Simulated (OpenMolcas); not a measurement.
# Mo⁴⁺ among point charges: CASSCF and CASPT2 levels and susceptibility, part 2 of 2

Aim: the splitting of the states of Mo⁴⁺ in the field of 4 point charges, its lowest levels with spin-orbit coupling and its magnetic susceptibility.

OpenMolcas 26.06; ANO-RCC-VDZP, DKH2, active space 2 electrons in 5 orbitals (4d), orbitals: per spin and parity. Surroundings: 4 point charges of -2 e arranged as a tetrahedron (Td), 1.85 Å from the ion.

### Step 6. CASPT2: IPEA 0.25, imaginary shift 0.1 (closed shells correlated: 4s 4p)

a.inp

```
>>> COPY JOB001 $Project.JobIph
&CASPT2
Multistate=10 1 2 3 4 5 6 7 8 9 10
NoMult
Frozen=14
IPEA=0.25
Imaginary=0.1
MaxIter=60
WThr=0.0 0.3 0.05
PrWF=0.5
NoMix
>>> COPY JOB002 $Project.JobIph
&CASPT2
Multistate=15 1 2 3 4 5 6 7 8 9 10 11 12 13 14 15
NoMult
Frozen=14
IPEA=0.25
Imaginary=0.1
MaxIter=60
WThr=0.0 0.3 0.05
PrWF=0.5
NoMix
```

Standard output:

```text
Orbital specifications:
      -----------------------

      Symmetry species                           1
                                                 a
      Frozen orbitals                           14
      Inactive orbitals                          4
      Active orbitals                            5
      Secondary orbitals                        20
      Deleted orbitals                           0
      Number of basis functions                 43
Type of calculation                        SS-CASPT2
      Fock operator                              state-specific
      IPEA shift                                 0.25
      Real shift                                 0.00
      Imaginary shift                            0.10
      The input orbitals will be transformed to quasi-canonical
Reference energy:       -4051.7077413729
      E2 (Non-variational):      -0.1844737443
      Shift correction:          -0.0000944432
      E2 (Variational):          -0.1845681876
      Total energy:           -4051.8923095605
      Residual norm:              0.0000007935
      Reference weight:           0.96120
      Contributions to the CASPT2 correlation energy
      Active & Virtual Only:         -0.0035338059
      One Inactive Excited:          -0.0669111478
      Two Inactive Excited:          -0.1140287907
Reference energy:       -4051.6822955617
      E2 (Non-variational):      -0.1867214608
      Shift correction:          -0.0001076652
      E2 (Variational):          -0.1868291260
      Total energy:           -4051.8691246877
      Residual norm:              0.0000002591
      Reference weight:           0.95980
      Contributions to the CASPT2 correlation energy
      Active & Virtual Only:         -0.0040800591
      One Inactive Excited:          -0.0681006566
      Two Inactive Excited:          -0.1145407450
::    CASPT2 Root  1     Total energy:  -4051.89230956
::    CASPT2 Root  2     Total energy:  -4051.86912469
::    CASPT2 Root  3     Total energy:  -4051.86969563
::    CASPT2 Root  4     Total energy:  -4051.86890324
::    CASPT2 Root  5     Total energy:  -4051.85126054
::    CASPT2 Root  6     Total energy:  -4051.85133944
::    CASPT2 Root  7     Total energy:  -4051.85105647
::    CASPT2 Root  8     Total energy:  -4051.81448559
::    CASPT2 Root  9     Total energy:  -4051.81444933
::    CASPT2 Root 10     Total energy:  -4051.81461340
Orbital specifications:
      -----------------------

      Symmetry species                           1
                                                 a
      Frozen orbitals                           14
      Inactive orbitals                          4
      Active orbitals                            5
      Secondary orbitals                        20
      Deleted orbitals                           0
      Number of basis functions                 43
Type of calculation                        SS-CASPT2
      Fock operator                              state-specific
      IPEA shift                                 0.25
      Real shift                                 0.00
      Imaginary shift                            0.10
      The input orbitals will be transformed to quasi-canonical
Reference energy:       -4051.6503600167
      E2 (Non-variational):      -0.1942566505
      Shift correction:          -0.0001917481
      E2 (Variational):          -0.1944483986
      Total energy:           -4051.8448084153
      Residual norm:              0.0000002715
      Reference weight:           0.95612
      Contributions to the CASPT2 correlation energy
      Active & Virtual Only:         -0.0093853702
      One Inactive Excited:          -0.0666475709
      Two Inactive Excited:          -0.1182237094
Reference energy:       -4051.6503600167
      E2 (Non-variational):      -0.1941936491
      Shift correction:          -0.0001917544
      E2 (Variational):          -0.1943854035
      Total energy:           -4051.8447454202
      Residual norm:              0.0000002715
      Reference weight:           0.95613
      Contributions to the CASPT2 correlation energy
      Active & Virtual Only:         -0.0093853746
      One Inactive Excited:          -0.0666439765
      Two Inactive Excited:          -0.1181642980
::    CASPT2 Root  1     Total energy:  -4051.84480842
::    CASPT2 Root  2     Total energy:  -4051.84474542
::    CASPT2 Root  3     Total energy:  -4051.82477396
::    CASPT2 Root  4     Total energy:  -4051.82372658
::    CASPT2 Root  5     Total energy:  -4051.82416867
::    CASPT2 Root  6     Total energy:  -4051.81235842
::    CASPT2 Root  7     Total energy:  -4051.80289749
::    CASPT2 Root  8     Total energy:  -4051.80149308
::    CASPT2 Root  9     Total energy:  -4051.80296470
::    CASPT2 Root 10     Total energy:  -4051.78556066
::    CASPT2 Root 11     Total energy:  -4051.78553980
::    CASPT2 Root 12     Total energy:  -4051.78153086
::    CASPT2 Root 13     Total energy:  -4051.78145427
::    CASPT2 Root 14     Total energy:  -4051.78150863
::    CASPT2 Root 15     Total energy:  -4051.70193594
```

This run took 2.2 s in all on 1 thread of Arm Neoverse V2, shared host.

SS-CASPT2: lowest energy less the reference's lowest, -0.1846 hartree; reference weights 0.945 to 0.961.

Spin-free states, with their symmetry labels:

| state | degeneracy | E (cm-1) | free-ion L (%) |
| --- | --- | --- | --- |
| 3A2 | 1 | 0 | F (100) |
| 3T2 | 3 | 5063 | F (100) |
| 3T1 | 3 | 9018 | F (95) |
| 1E | 2 | 10432 | D (78) |
| 1T2 | 3 | 14943 | D (87) |
| 3T1 | 3 | 17074 | P (95) |
| 1A1 | 1 | 17547 | G (96) |
| 1T1 | 3 | 19722 | G (100) |
| 1E | 2 | 23431 | G (78) |
| 1T2 | 3 | 24320 | G (87) |
| 1A1 | 1 | 41782 | S (96) |

With spin-orbit coupling:

| E (cm-1) | Degeneracy | Label | 2S+1 |
| --- | --- | --- | --- |
| 0 | 3 | T2 | 3 |
| 4800 | 2 | E | 3 |
| 5020 | 1 | A2 | 3 |
| 5270 | 3 | T2 | 3 |
| 5480 | 3 | T1 | 3 |
| 8950 | 3 | T2 | 3 |
| 9130 | 2 | E | 3 |
| 10070 | 3 | T1 | 3 |
| 10430 | 1 | A1 | 3 |
| 11080 | 2 | E | 1 |
| 14890 | 3 | T2 | 1 |
| 16520 | 1 | A1 | 3 |
| 17050 | 3 | T1 | 3 |
| 17970 | 2 | E | 3 |
| 18050 | 1 | A1 | 1 |
| 18360 | 3 | T2 | 3 |
| 20170 | 3 | T1 | 1 |
| 23910 | 2 | E | 1 |
| 24770 | 3 | T2 | 1 |
| 42320 | 1 | A1 | 1 |

Powder χT (cm³ K/mol): 0.40 at 2 K, 0.41 at 5 K, 0.41 at 10 K, 0.41 at 20 K, 0.42 at 50 K, 0.44 at 100 K, 0.46 at 150 K, 0.48 at 200 K, 0.50 at 250 K, 0.51 at 300 K.

### Step 7. The methods side by side

A. CASSCF
B. SS-CASPT2, IPEA 0.25, imaginary shift 0.1 (closed shells correlated: 4s 4p)

| method | ground state | first state of that spin (cm-1) | first gap with spin-orbit (cm-1) | χT at 300 K |
| --- | --- | --- | --- | --- |
| A | 3A2 | 3T2 5585 | 5331.4 | 0.55 |
| B | 3A2 | 3T2 5063 | 4798.3 | 0.51 |

### Step 8. What came out

The summary covers parts 1 to 2.

| quantity | value |
| --- | --- |
| method | SS-CASPT2, IPEA 0.25, imaginary shift 0.1 (closed shells correlated: 4s 4p) |
| spin-free ground state | 3A2, 1-fold in its orbital part |
| first state of the same spin within the active space | 3T2 at 5060 cm⁻¹ |
| lowest level | 3-fold T2 |
| next level | 4798.3 cm⁻¹ |
| χT at 300 K | 0.51 cm³ K/mol |
| effective moment at 300 K | 2.03 μB |

Cost by method:

| method | time of its own steps | time with the reference |
| --- | --- | --- |
| A. CASSCF | 4.9 s | 4.9 s |
| B. SS-CASPT2, IPEA 0.25, imaginary shift 0.1, +4s 4p | 2.2 s | 7.1 s |

Times are of one thread on a shared host.

In words: The spin-free ground state (3A2) comes to 100 % from free-ion F terms and keeps the highest spin of the shell. χT at 300 K is 0.51, against 1.00 cm³ K/mol for the spin alone, so spin-orbit coupling lowers it. CASPT2 does not keep the components of a term degenerate, and the means are used. The field of point charges can differ much from that of real complexes. This is an electrostatic model: the charges have no orbitals.
